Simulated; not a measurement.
# HfCd: a stacking-fault curve

This session takes HfCd and sets out to slide the crystal rigidly across a (0 0 1) plane.

Program: an electronic-structure code. Level of theory: DFT PBEsol, scalar-relativistic, plane waves, PAW. These are calculated values, not measurements.

1 further run of the same task is left out (set aside as unsound or not needed).

## 1. Starting point

Symmetry: P4/nmm, No. 129, tetragonal system. Conventional cell: a = 3.053 Å, b = 3.053 Å, c = 8.846 Å, α = 90.00°, β = 90.00°, γ = 90.00°. Hf (site symmetry 4mm) has 8 Hf at 3.05 Å and 4 Cd at 3.14 Å as nearest neighbours. Cd (site symmetry 4mm) is surrounded by 8 Cd at 3.03 to 3.05 Å and 4 Hf at 3.14 Å.

Coordinates:

```cif
data_structure
_symmetry_space_group_name_H-M 'P4/nmm:1'
_symmetry_Int_Tables_number 129
_cell_length_a 3.0530
_cell_length_b 3.0530
_cell_length_c 8.8463
_cell_angle_alpha 90.000
_cell_angle_beta 90.000
_cell_angle_gamma 90.000
_cell_volume 82.45
loop_
_atom_site_label
_atom_site_type_symbol
_atom_site_symmetry_multiplicity
_atom_site_Wyckoff_symbol
_atom_site_fract_x
_atom_site_fract_y
_atom_site_fract_z
_atom_site_occupancy
Hf1 Hf 2 c 0.00000 0.50000 0.87796 1
Cd1 Cd 2 c 0.00000 0.50000 0.37971 1
```

It goes back to an entry of the Materials Project, which need not be the stable form.

It is built from the cell relaxed beforehand with the same method (20.61 Å³/atom).

## 2. The reference cell

The cell is repeated 2 times, 8 atoms in all. Reference values: F = -95129.2492 eV; pressure 0.00 GPa; largest force 0.019 eV/Å; gap on the mesh none (metal). It was computed beforehand with the settings of the runs below.

## 3. The scan: a stacking-fault curve

The cut lies on the cell's a–b face, a (0 0 1) plane of area 9.32 Å², between layers 2.28 Å apart (Hf below, Cd above); the cell is 17.7 Å thick. Vector c is tilted by f times 1·a + 0·b (length 3.053 Å) with the atoms' Cartesian places fixed: one unrelaxed fault per cell.

## 4. Point f = 0.200

input.yaml

```yaml
crystal:
  lattice:
    - [-3.0529958033, 0.0, 0.0]
    - [0.0, -3.0529958033, 0.0]
    - [-0.6105991607, 0.0, 17.6926170626]
  atoms:
    - { symbol: Hf, position: [-0.0627061495, 0.5, 0.3135307477] }
    - { symbol: Hf, position: [-0.1627061495, 0.5, 0.8135307477] }
    - { symbol: Hf, position: [0.3128861495, 1.0, 0.9355692523] }
    - { symbol: Hf, position: [0.4128861495, 1.0, 0.4355692523] }
    - { symbol: Cd, position: [0.9871185173, 0.5, 0.0644074135] }
    - { symbol: Cd, position: [0.8871185173, 0.5, 0.5644074135] }
    - { symbol: Cd, position: [0.4630614827, 1.0, 0.1846925865] }
    - { symbol: Cd, position: [0.3630614827, 1.0, 0.6846925865] }
basis:
  ecutwfc: 420
kpoints:
  mp_grid: { grid: [15, 15, 3] }
hamiltonian:
  xc: pbesol
scf:
  occupations: { method: gaussian, width: 0.15 }
output:
  forces: true
  stress: true
  eigenvalues: true
  write_density: true
  write_potential: true
  elf: true
  volumetric_format: npy
```

Run with:

```console
> dft run input.yaml --threads 2 --pin off --max-ram 5120MiB --backend cpu --events-out ev --progress --plain --runs-dir out
```

The log of the run:

```text
Warning: RAYON_NUM_THREADS=2 ignored (pool sized by the plan → 2); use --threads N
Engine: dft, aarch64-unknown-linux-gnu
Pseudopotentials: kind: paw
Pseudopotential: Hf, paw, valence charge 26, recommended cutoff 420 eV (normal), Hf.paw
Pseudopotential: Cd, paw, valence charge 20, recommended cutoff 420 eV (normal), Cd.paw
Functional definition: PBEsol
  exchange = pbesol_x
  correlation = pbesol_c
Crystal: 8 atoms, lattice volume = 164.909 Å³
Basis set: ecut = 420 eV, 3193 PW (Γ), exchange–correlation on 48×48×240 points (8 copies of the dense FFT grid, shifted against one another)
Bands: 111, of which v1, the nominal top of the filled ones, is band 92 counted from 1 (91 counted from 0)
Symmetry: 2 space group operations
Space group: Pm (ITA 6), of the structure as read, at distance tolerance 5.5e-5 Å
k-points: 184 of 675 (time reversal used)
Non-local potential: Hf, projectors of the file, l = 0: 3, l = 1: 2, l = 2: 2, l = 3: 3
Non-local potential: Cd, projectors of the file, l = 0: 3, l = 1: 2, l = 2: 2, l = 3: 1
PAW form: soft (Blöchl's): semilocal exchange-correlation on the pseudo side does not see the compensation charge
PAW frozen core: Hf, regenerated for the run's functional, and the local potential with it (the file was generated under x = pbe(κ = 0.804, μ = 0.2195149727645171), c = pbe(β = 0.06672455060314922))
PAW frozen core: Cd, regenerated for the run's functional, and the local potential with it (the file was generated under x = pbe(κ = 0.804, μ = 0.2195149727645171), c = pbe(β = 0.06672455060314922))
PAW one-centre angular grid: Hf, 590 points (default); XC on 64 Gauss nodes
PAW one-centre angular grid: Cd, 590 points (default); XC on 64 Gauss nodes
Initial density: superposition of atomic densities (neutral atoms: chi_scale 0, normalization atom), corrected by the library's trained network
Initial wavefunctions: pseudopotential atomic-orbital guess
Functional: x = pbesol(κ = 0.804, μ = 0.12345679012345678), c = pbesol(β = 0.046)
SCF iter   1: F=—  HF=-95129.009401 eV  |F-HF|=—  |Δ(HF+E_count)|=         —  Δρ=7.13e-3  dr2=1.80e-1  ethr=1.77e-3  ⟨swp⟩=5.0  Hψ=60557  notcnv=0  defer=193
preconditioner: auto → Kerker (q_TF=auto, 2.779 Å⁻¹)  [metal: Δε(μ)=0.002 eV  Ē_g=15.859 eV  σ=0.150 eV  W_gap=0.01  n_scr=58 (ndim 8)  ℏωp=34.7 eV  f_vac=0.000  D(μ)=5.92/eV (n_scr^D=50)]
SCF iter   2: F=—  HF=-95128.991321 eV  |F-HF|=—  |Δ(HF+E_count)|=   1.81e-2  Δρ=3.02e-3  dr2=4.54e-2  ethr=9.79e-5  ⟨swp⟩=1.0  Hψ=23557  notcnv=0  defer=231
SCF iter   3: F=—  HF=-95128.988191 eV  |F-HF|=—  |Δ(HF+E_count)|=   3.13e-3  Δρ=1.07e-3  dr2=7.05e-3  ethr=2.47e-5  ⟨swp⟩=2.0  Hψ=19591  notcnv=0  defer=231
SCF iter   4: F=—  HF=-95128.988321 eV  |F-HF|=—  |Δ(HF+E_count)|=   1.30e-4  Δρ=5.08e-4  dr2=1.05e-3  ethr=3.83e-6  ⟨swp⟩=2.0  Hψ=29506  notcnv=0  defer=231
SCF iter   5: F=—  HF=-95128.987770 eV  |F-HF|=—  |Δ(HF+E_count)|=   5.52e-4  Δρ=1.98e-4  dr2=2.66e-4  ethr=5.72e-7  ⟨swp⟩=2.0  Hψ=32553  notcnv=0  defer=231
SCF iter   6: F=—  HF=-95128.987764 eV  |F-HF|=—  |Δ(HF+E_count)|=   5.94e-6  Δρ=7.43e-5  dr2=4.25e-5  ethr=1.45e-7  ⟨swp⟩=1.9  Hψ=19490  notcnv=0  defer=231
SCF iter   7: F=—  HF=-95128.987818 eV  |F-HF|=—  |Δ(HF+E_count)|=   5.41e-5  Δρ=2.50e-5  dr2=4.74e-6  ethr=2.31e-8  ⟨swp⟩=2.0  Hψ=23677  notcnv=0  defer=231
SCF iter   8: F=—  HF=-95128.987816 eV  |F-HF|=—  |Δ(HF+E_count)|=   1.62e-6  Δρ=1.35e-5  dr2=8.33e-7  ethr=2.58e-9  ⟨swp⟩=2.0  Hψ=32355  notcnv=0  defer=231
SCF iter   9: F=—  HF=-95128.987816 eV  |F-HF|=—  |Δ(HF+E_count)|=   1.63e-7  Δρ=5.01e-6  dr2=1.20e-7  ethr=4.53e-10  ⟨swp⟩=2.0  Hψ=29770  notcnv=0  defer=231
SCF iter  10: F=-95128.987816 eV  HF=-95128.987816 eV  |F-HF|=2.64e-8  |Δ(HF+E_count)|=   2.82e-8  Δρ=2.04e-6  dr2=1.98e-8  ethr=5.43e-11  ⟨swp⟩=13.8  Hψ=153371  notcnv=0
SCF 1 converged in 10 iterations: F = -95128.987816 eV  dr2 = 1.98e-8
SCF converged after 10 iterations
Free energy (F): -95128.987816 eV
Harris-Foulkes:  -95128.987816 eV  (|F-HF|=2.64e-8)
Internal energy: -95128.921499 eV  (E = F + TS)
E sigma→0 (E₀):  -95128.954658 eV
Entropy (-TS):   -0.066317 eV (-8.290 meV/atom)
Fermi energy:    18.364228 eV
--- Per-component energies (eV) ---
  E_band       = -1273.227929
  E_kinetic    = 3723.484650
  E_local      = -32053.034932  (includes V_loc(G=0)·N_el)
  E_nonlocal   = -4816.623303
  E_hartree    = 15149.321158
  E_xc         = -1899.112794
  E_vxc        = -1956.484906  (∫ρ·V_xc dr)
  E_paw        = -43276.185300  (= ΣΔE_a)
  E_vpaw       = 3530.786474  (= ΣTr[D̂ρ^β])
  E_aug_tail   = 0.000042  (compensation charges beyond the density's cutoff)
  E_ewald      = -31963.143225
  E_core_change = 6.372205  (= ΣΔE_core)
  E_smearing   = -0.066317  (= −TS)
  E_closure    = -0.000000  (closes the sum)
  Σ components = -95128.987816   (vs F -95128.987816, Δ=0.00e0)
--- Forces (eV/Å), atoms counted from 1 ---
  atom   1  Hf     0.04605954     0.00000000     0.01782299
  atom   2  Hf     0.03008785     0.00000000     0.01662638
  atom   3  Hf    -0.80120222     0.00000000    -0.65608992
  atom   4  Hf    -0.00280790     0.00000000    -0.00545712
  atom   5  Cd     0.69058901     0.00000000     0.56210968
  atom   6  Cd    -0.00010067     0.00000000    -0.01916366
  atom   7  Cd     0.03839482     0.00000000     0.06851404
  atom   8  Cd    -0.00101817     0.00000000     0.01559170
  max |Σ_I F_I| component: 4.59e-5 eV/Å
--- Stress (GPa, compression-positive) ---
       -0.112802       0.000000       1.896944
        0.000000       0.563357       0.000000
        1.896944       0.000000       1.617113
  P = ⅓ Tr σ = 0.6892 GPa (6.892 kbar)
--- Band table (eV; the first three rows and the last of 184) ---
  k-point 0: bands = ["-84.4622", "-84.4087", "-84.3999", "-84.3961", "-45.5571", "-45.5244", "-45.5025", "-45.4780", "-45.4732", "-45.4699", "-45.4695", "-45.4658", "-45.4656", "-45.4543", "-45.4542", "-45.4519", "-43.4443", "-43.4359", "-43.3795", "-43.3652", "-12.3943", "-12.3900", "-11.9072", "-11.9062", "-11.9034", "-11.8966", "-11.8709", "-11.8658", "-11.7079", "-11.7069", "-11.7022", "-11.6963", "6.5881", "6.5954", "6.6104", "6.6106", "6.6126", "6.6150", "6.6156", "6.6162", "6.6229", "6.6297", "6.6298", "6.6313", "6.6314", "6.6414", "6.6438", "6.6466", "6.6476", "6.6478", "6.6507", "6.6518", "6.6592", "6.6627", "6.6696", "6.6769", "6.6772", "6.6834", "6.6931", "6.6986", "8.6666", "8.7037", "8.8297", "8.8754", "9.0833", "9.1177", "9.4448", "9.4644", "9.4779", "9.4877", "9.5287", "9.5289", "9.7937", "9.9094", "9.9456", "10.0471", "10.0591", "10.1042", "10.1044", "10.1113", "10.1505", "10.1750", "11.0846", "12.4441", "12.6987", "14.4409", "15.6831", "16.0123", "16.4864", "16.4897", "18.0052", "18.3335", "18.3373", "18.8519", "20.5927", "20.6190", "20.6553", "20.6691", "20.9554", "20.9764", "22.9888", "23.0820", "23.2522", "23.2861", "23.3158", "23.3253", "24.5117", "24.5172", "24.6139", "26.1519", "26.5916"]
  k-point 1: bands = ["-84.4622", "-84.4087", "-84.3999", "-84.3961", "-45.5571", "-45.5244", "-45.5025", "-45.4780", "-45.4732", "-45.4699", "-45.4695", "-45.4658", "-45.4656", "-45.4543", "-45.4542", "-45.4519", "-43.4443", "-43.4359", "-43.3795", "-43.3652", "-12.3943", "-12.3900", "-11.9072", "-11.9062", "-11.9034", "-11.8966", "-11.8709", "-11.8658", "-11.7079", "-11.7069", "-11.7022", "-11.6963", "6.5881", "6.5954", "6.6104", "6.6106", "6.6126", "6.6150", "6.6156", "6.6162", "6.6229", "6.6297", "6.6298", "6.6313", "6.6314", "6.6414", "6.6438", "6.6466", "6.6476", "6.6478", "6.6507", "6.6518", "6.6592", "6.6627", "6.6696", "6.6769", "6.6772", "6.6834", "6.6931", "6.6986", "8.6666", "8.7037", "8.8298", "8.8753", "9.0833", "9.1177", "9.4451", "9.4644", "9.4792", "9.4875", "9.5287", "9.5289", "9.8474", "9.9094", "9.9456", "9.9903", "10.0471", "10.0779", "10.1042", "10.1044", "10.1505", "10.1750", "11.3235", "11.8644", "13.3498", "14.0713", "15.8187", "15.9704", "16.4866", "16.4895", "18.2038", "18.3366", "18.3380", "18.6354", "20.6072", "20.6233", "20.6395", "20.6643", "20.9552", "20.9757", "23.0504", "23.1026", "23.1834", "23.2629", "23.3158", "23.3247", "24.5117", "24.5172", "24.9501", "25.6946", "26.7640"]
  k-point 2: bands = ["-84.4621", "-84.4086", "-84.3998", "-84.3961", "-45.5570", "-45.5256", "-45.5023", "-45.4778", "-45.4732", "-45.4706", "-45.4698", "-45.4670", "-45.4656", "-45.4552", "-45.4543", "-45.4517", "-43.4422", "-43.4338", "-43.3787", "-43.3644", "-12.3894", "-12.3850", "-11.9606", "-11.9519", "-11.9017", "-11.8984", "-11.8452", "-11.8388", "-11.7344", "-11.7229", "-11.7067", "-11.7020", "6.5895", "6.5966", "6.6089", "6.6117", "6.6131", "6.6134", "6.6169", "6.6171", "6.6227", "6.6295", "6.6295", "6.6308", "6.6328", "6.6423", "6.6438", "6.6450", "6.6464", "6.6471", "6.6515", "6.6520", "6.6584", "6.6638", "6.6695", "6.6741", "6.6775", "6.6827", "6.6934", "6.6962", "8.6917", "8.7270", "8.8554", "8.9029", "9.1026", "9.1353", "9.4392", "9.4752", "9.4923", "9.5038", "9.5149", "9.5323", "9.8370", "9.8779", "9.9144", "9.9687", "10.0521", "10.0864", "10.1184", "10.1338", "10.1602", "10.2254", "11.2059", "12.5265", "12.8175", "14.5492", "15.7111", "16.0858", "16.5575", "16.5610", "18.0285", "18.3765", "18.3959", "18.8508", "20.4732", "20.6220", "20.6432", "20.6894", "20.8194", "20.8659", "22.7516", "22.8491", "23.0310", "23.4272", "23.5534", "23.6485", "24.2674", "24.2967", "24.5308", "25.9696", "25.9966"]
  k-point 183: bands = ["-84.4594", "-84.4060", "-84.3964", "-84.3942", "-45.5616", "-45.5490", "-45.5153", "-45.4935", "-45.4921", "-45.4918", "-45.4916", "-45.4762", "-45.4759", "-45.4721", "-45.4618", "-45.4596", "-43.3494", "-43.3470", "-43.3463", "-43.3212", "-12.4946", "-12.4935", "-12.4890", "-12.4861", "-12.1823", "-12.1754", "-12.1733", "-12.1662", "-11.9985", "-11.9974", "-11.9888", "-11.9803", "6.6050", "6.6055", "6.6061", "6.6094", "6.6146", "6.6148", "6.6180", "6.6186", "6.6209", "6.6337", "6.6366", "6.6367", "6.6374", "6.6378", "6.6383", "6.6430", "6.6435", "6.6508", "6.6522", "6.6558", "6.6560", "6.6634", "6.6668", "6.6690", "6.6698", "6.6705", "6.6829", "6.6998", "8.7884", "8.8237", "8.8470", "8.8554", "8.8590", "8.8625", "8.8700", "8.8793", "9.7439", "9.7639", "9.7978", "9.8028", "9.9032", "9.9745", "9.9884", "9.9923", "10.3401", "10.3899", "10.3939", "10.4060", "15.4608", "15.4688", "15.5096", "15.5579", "16.4952", "16.5851", "16.6838", "16.7832", "17.6549", "17.9293", "18.1051", "18.5114", "19.6558", "19.8548", "20.2186", "20.3847", "20.5116", "20.7088", "20.8420", "20.9987", "21.5232", "21.7387", "22.0790", "22.2010", "22.8723", "23.2031", "23.3784", "23.6140", "24.7131", "24.8481", "25.2303"]
```

Run time: 4.5 min. Hardware: 2 threads of Arm Neoverse V2, shared host; peak memory 2.2 GiB.

Density in a lattice plane of the grid's cell (edges 3.05 and 17.70 Å, at 0.000 of the third edge), which holds Hf and Cd.

Values in e/Å³, 12 rows by 6 columns:
```
 0.65  9.17 21.00  5.68  0.47  0.25
 0.21  0.18  0.17  0.18  0.21  0.24
 0.17  0.26  0.36  0.28  0.18  0.15
 0.30  3.84 15.87  8.48  0.78  0.18
 0.15  0.12  0.10  0.10  0.13  0.16
 0.15  0.19  0.32  0.29  0.17  0.15
 0.27  2.17 16.17 16.47  2.20  0.28
 0.23  0.20  0.17  0.17  0.19  0.23
 0.15  0.20  0.30  0.35  0.23  0.16
 0.17  0.77  8.70 16.57  3.86  0.33
 0.17  0.14  0.11  0.09  0.11  0.15
 0.18  0.27  0.30  0.16  0.12  0.13
```
Columns run along the first of these edges and rows up along the second, over one cell in 6 and 12 even steps from the bottom left corner. Atoms in the plane (fractional): Hf at (0.31, 0.94), Hf at (0.41, 0.44), Cd at (0.46, 0.18), Cd at (0.36, 0.68).

ELF in the same plane.

Ten even steps from ' ' (0.08) to '@' (0.84):
```
::@@@@@@....
..**@@++::##
**==--==**##
::==**==::..
--::..::----
..++@@**::::
..--++==..::
::::....::::
::::....::::
--      ..--
  **@@@@**..
++::%%%%::==
##++====++##
..--++++--..
----::..::--
::::**@@==..
::..==++--..
::::......::
::::::....::
..      ..--
```
Columns run along the first of these edges and rows up along the second, over one cell in 6 and 20 even steps from the bottom left corner. Atoms in the plane (fractional): Hf at (0.31, 0.94), Hf at (0.41, 0.44), Cd at (0.46, 0.18), Cd at (0.36, 0.68).

Both are smooth fields of the valence electrons: close to the nuclei they are not physical.

Outside the cores ELF peaks at 0.76 between the atoms, 1.8 Å from Hf.

## 5. f = 0.400

input.yaml

```yaml
crystal:
  lattice:
    - [-3.0529958033, 0.0, 0.0]
    - [0.0, -3.0529958033, 0.0]
    - [-1.2211983213, 0.0, 17.6926170626]
  atoms:
    - { symbol: Hf, position: [-0.1254122991, 0.5, 0.3135307477] }
    - { symbol: Hf, position: [-0.3254122991, 0.5, 0.8135307477] }
    - { symbol: Hf, position: [0.1257722991, 1.0, 0.9355692523] }
    - { symbol: Hf, position: [0.3257722991, 1.0, 0.4355692523] }
    - { symbol: Cd, position: [0.9742370346, 0.5, 0.0644074135] }
    - { symbol: Cd, position: [0.7742370346, 0.5, 0.5644074135] }
    - { symbol: Cd, position: [0.4261229654, 1.0, 0.1846925865] }
    - { symbol: Cd, position: [0.2261229654, 1.0, 0.6846925865] }
basis:
  ecutwfc: 420
kpoints:
  mp_grid: { grid: [15, 15, 3] }
hamiltonian:
  xc: pbesol
scf:
  occupations: { method: gaussian, width: 0.15 }
output:
  forces: true
  stress: true
  eigenvalues: true
```

Run with:

```console
> dft run input.yaml --threads 2 --pin off --max-ram 5120MiB --backend cpu --events-out ev --progress --plain --runs-dir out
```

The log of the run, cut to the lines that bear on the results:

```text
Warning: RAYON_NUM_THREADS=2 ignored (pool sized by the plan → 2); use --threads N
[...]
Pseudopotentials: kind: paw
Pseudopotential: Hf, paw, valence charge 26, recommended cutoff 420 eV (normal), Hf.paw
Pseudopotential: Cd, paw, valence charge 20, recommended cutoff 420 eV (normal), Cd.paw
Functional definition: PBEsol
[...]
Crystal: 8 atoms, lattice volume = 164.909 Å³
Basis set: ecut = 420 eV, 3187 PW (Γ), exchange–correlation on 48×48×240 points (8 copies of the dense FFT grid, shifted against one another)
Bands: 111, of which v1, the nominal top of the filled ones, is band 92 counted from 1 (91 counted from 0)
Symmetry: 2 space group operations
Space group: Pm (ITA 6), of the structure as read, at distance tolerance 5.5e-5 Å
k-points: 184 of 675 (time reversal used)
[...]
SCF converged after 10 iterations
Free energy (F): -95128.516156 eV
[...]
E sigma→0 (E₀):  -95128.481705 eV
Entropy (-TS):   -0.068901 eV (-8.613 meV/atom)
Fermi energy:    18.363516 eV
[...]
--- Forces (eV/Å), atoms counted from 1 ---
  atom   1  Hf     0.02297461     0.00000000     0.05414704
  atom   2  Hf     0.00806730     0.00000000     0.06445767
  atom   3  Hf    -0.53785224     0.00000000    -1.83024743
  atom   4  Hf     0.00246746     0.00000000    -0.03524772
  atom   5  Cd     0.47716528     0.00000000     1.59109730
  atom   6  Cd    -0.00047023     0.00000000    -0.01955731
  atom   7  Cd     0.02849318     0.00000000     0.16934111
  atom   8  Cd    -0.00084173     0.00000000     0.00600764
[...]
--- Stress (GPa, compression-positive) ---
       -0.174390       0.000000       1.306927
        0.000000       1.793855       0.000000
        1.306927       0.000000       4.086008
  P = ⅓ Tr σ = 1.9018 GPa (19.018 kbar)
--- Band table (eV; the first three rows and the last of 184) ---
[...]
```

It took 3 min on 2 threads of Arm Neoverse V2, shared host; peak memory 2.2 GiB.

## 6. All points together

```tsv
point	energy above the reference (meV/cell)	pressure (GPa)	largest force (eV/Å)
f = 0.200	261.3	0.7	1.04
f = 0.400	733.0	1.9	1.91
```

## 7. Summary of results

```
         quantity                        value
  points finished                            2
costliest of them  733.0 meV/cell at f = 0.400
```

What this shows: These few points are not enough to trace the curve. Spin-orbit coupling is left out for Hf.
